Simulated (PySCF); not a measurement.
**triethylborane (C6H15B): NMR shifts**

What NMR shifts should triethylborane (C6H15B) (`CCB(CC)CC`) show?

The runs use PySCF 2.14.0, with density-fitted response routines of our own; the level of theory stands in each step. All values are computed, except where a source is named. Atoms are numbered from 0 throughout.

**Measured values to compare with.**

B. Wrackmeyer, Z. Naturforsch. B 2015 reports, for a solution: 11B shift of B2 in CDCl3 against BF3.OEt2 86.5 ppm.

The results are compared with them further down.

## 1. The molecule as given

22 atoms, charge 0, multiplicity 1; geometry from: GFN2-xTB.

Bonds of the start (Å): C0–C1 1.54, C1–B2 1.59, B2–C3 1.58, C3–C4 1.53, B2–C5 1.58, C5–C6 1.54, C0–H7 1.09, C0–H8 1.09, C0–H9 1.09, C1–H10 1.09, C1–H11 1.09, C3–H12 1.09, C3–H13 1.10, C4–H14 1.09, C4–H15 1.09, C4–H16 1.09, C5–H17 1.09, C5–H18 1.09, C6–H19 1.09, C6–H20 1.09, C6–H21 1.09.

## 2. Shielding tensors: PBE0/pcSseg-1

What the job is given:

```
{"job": {"kind": "nmr", "xc": "PBE0", "basis": "pcSseg-1"}, "charge": 0, "multiplicity": 1}
C     -2.004999    -1.834620    -0.151606
C     -1.088280    -1.130810     0.862655
B     -0.179131    -0.052927     0.133064
C     -0.580688     1.471126     0.246164
C      0.137268     2.470563    -0.662345
C      1.114783    -0.537859    -0.642924
C      2.338044    -0.456150     0.286822
H     -2.663372    -1.114408    -0.632490
H     -1.417352    -2.324919    -0.924246
H     -2.620065    -2.585173     0.341018
H     -0.479806    -1.899409     1.345570
H     -1.720520    -0.691586     1.637613
H     -1.659952     1.577382     0.097406
H     -0.415425     1.772034     1.287486
H     -0.213342     3.485094    -0.478048
H      1.210563     2.447894    -0.491127
H     -0.045498     2.235269    -1.708587
H      1.325676     0.069103    -1.525201
H      1.026565    -1.573041    -0.980221
H      3.235408    -0.791505    -0.229643
H      2.192987    -1.082390     1.164416
H      2.496724     0.565717     0.622589
```

Method: GIAO PBE0/pcSseg-1 NMR shielding, non-relativistic, gas phase.

Standard output:

```text
coarse grid: 16904 points
cycle   1  E = -262.0387619763  dE =  3.426e-01  |g| = 5.335e-01  |ddm| = 3.856e+00
cycle   2  E = -262.0233343492  dE =  1.543e-02  |g| = 5.966e-01  |ddm| = 1.023e+00
cycle   3  E = -262.1177712414  dE = -9.444e-02  |g| = 2.475e-02  |ddm| = 5.536e-01
cycle   4  E = -262.1178985117  dE = -1.273e-04  |g| = 7.150e-03  |ddm| = 2.984e-02
cycle   5  E = -262.1179081763  dE = -9.665e-06  |g| = 3.481e-03  |ddm| = 1.022e-02
cycle   6  E = -262.1179112332  dE = -3.057e-06  |g| = 3.049e-04  |ddm| = 3.160e-03
final grid: 159040 points
cycle   7  E = -262.1576753494  dE = -5.640e-05  |g| = 1.000e-02  |ddm| = 3.449e-02
cycle   8  E = -262.1576684392  dE =  6.910e-06  |g| = 1.131e-02  |ddm| = 1.706e-02
cycle   9  E = -262.1577013129  dE = -3.287e-05  |g| = 2.599e-04  |ddm| = 9.194e-03
cycle  10  E = -262.1577013275  dE = -1.456e-08  |g| = 8.713e-05  |ddm| = 3.749e-04
cycle  11  E = -262.1577013290  dE = -1.551e-09  |g| = 4.038e-05  |ddm| = 1.232e-04
cycle  12  E = -262.1577013294  dE = -4.055e-10  |g| = 4.237e-06  |ddm| = 3.525e-05
converged SCF energy = -262.1577013294

GIAO shielding tensors (ppm)
atom      isotropic    diamagn.    paramagn.     s11        s22        s33       span
  0 C      177.737     247.531     -69.794    168.758    177.333    187.121     18.363
  1 C      164.185     252.573     -88.387    153.882    166.058    172.616     18.735
  2 B       10.911     189.385    -178.474    -46.108    -37.208    116.049    162.158
  3 C      162.468     253.137     -90.670    142.599    167.143    177.661     35.062
  4 C      175.264     246.774     -71.510    167.585    173.453    184.754     17.168
  5 C      168.370     252.599     -84.229    154.781    170.524    179.805     25.024
  6 C      178.179     247.982     -69.803    170.778    176.236    187.522     16.744
  7 H       31.120      30.764       0.355     26.294     29.874     37.191     10.897
  8 H       30.880      31.057      -0.177     25.852     30.380     36.409     10.557
  9 H       30.323      28.115       2.208     25.931     27.426     37.612     11.681
 10 H       30.477      33.182      -2.705     27.255     28.911     35.266      8.011
 11 H       30.550      33.225      -2.675     27.211     29.257     35.182      7.971
 12 H       30.124      33.015      -2.891     25.037     30.411     34.925      9.888
 13 H       30.495      32.621      -2.126     25.989     30.229     35.267      9.278
 14 H       30.514      28.419       2.095     25.325     28.414     37.803     12.478
 15 H       30.498      31.128      -0.629     25.809     30.203     35.482      9.673
 16 H       30.697      30.959      -0.262     27.003     28.784     36.305      9.303
 17 H       30.189      33.773      -3.584     26.864     28.907     34.796      7.932
 18 H       30.379      33.536      -3.157     26.613     28.916     35.607      8.994
 19 H       30.288      28.702       1.586     25.921     27.324     37.618     11.697
 20 H       31.043      31.019       0.024     26.092     29.925     37.113     11.021
 21 H       30.981      31.291      -0.310     25.629     30.586     36.729     11.099
```

It took 37 s on 1 thread, shared host.

The references, computed at this level on geometries of the same kind, shield at (ppm): 1H TMS 31.72, 13C TMS 186.9, 11B BF3·OEt2 100.1. Their shielding less the atom's gives the shift. The references are single molecules in the gas phase. Atoms listed in one row are averaged.

```
                          atoms                         environment  σ (ppm)  δ (ppm)  δ scaled to CDCl3  measured
                     C1, C3, C5                 sp3 CH2 bonded to B    165.0     21.9               19.5         –
                     C0, C4, C6                       methyl carbon    177.1      9.9                7.7         –
   H10, H11, H12, H13, H17, H18  hydrogen on an sp3 CH2 bonded to B    30.37     1.35               1.38         –
H7, H8, H9, H14, H15 and 4 more         hydrogen on a methyl carbon    30.70     1.01               1.06         –
                             B2                 boron bonded to 3 C     10.9     89.2                  –      86.5
```

The scaled column applies a straight-line fit of computed shieldings to shifts measured in CDCl3 (root-mean-square error 0.16 ppm for H, 1.9 ppm for C).

Measured data from: solution, CDCl3; B. Wrackmeyer, Z. Naturforsch. B 2015, against BF3.OEt2.

The run also stored atomic charges by several schemes (e):

```
     atoms  Mulliken    IAO  Hirshfeld  ESP fit
C0, C4, C6     -0.30  -0.40      -0.11    -0.28
C1, C3, C5     -0.47  -0.40      -0.14     0.08
        B2      0.55   0.35       0.21     0.09
```

Mayer bond orders: C0–C1 1.05, C1–B2 0.97, B2–C3 0.99, C3–C4 1.07, B2–C5 0.98, C5–C6 1.05.

## 3. What came out

```
                                                               quantity                value
13C shifts against TMS (PBE0/pcSseg-1, means over atoms taken as alike)        21.9, 9.9 ppm
 1H shifts against TMS (PBE0/pcSseg-1, means over atoms taken as alike)       1.35, 1.01 ppm
                            11B shifts against BF3·OEt2 (PBE0/pcSseg-1)             89.2 ppm
                               measured, and computed on the same scale  B2 δ 86.5, 89.2 ppm
```

At PBE0/pcSseg-1: The widest tensor belongs to B2: span 162 ppm, with a paramagnetic part of -178 ppm. The one measured 11B shift is missed by +2.7 ppm (computed less measured, unscaled). Vibration, temperature and solvent are missing from the calculation, and it holds one conformer, so part of the miss against the measured shifts is not the functional's.
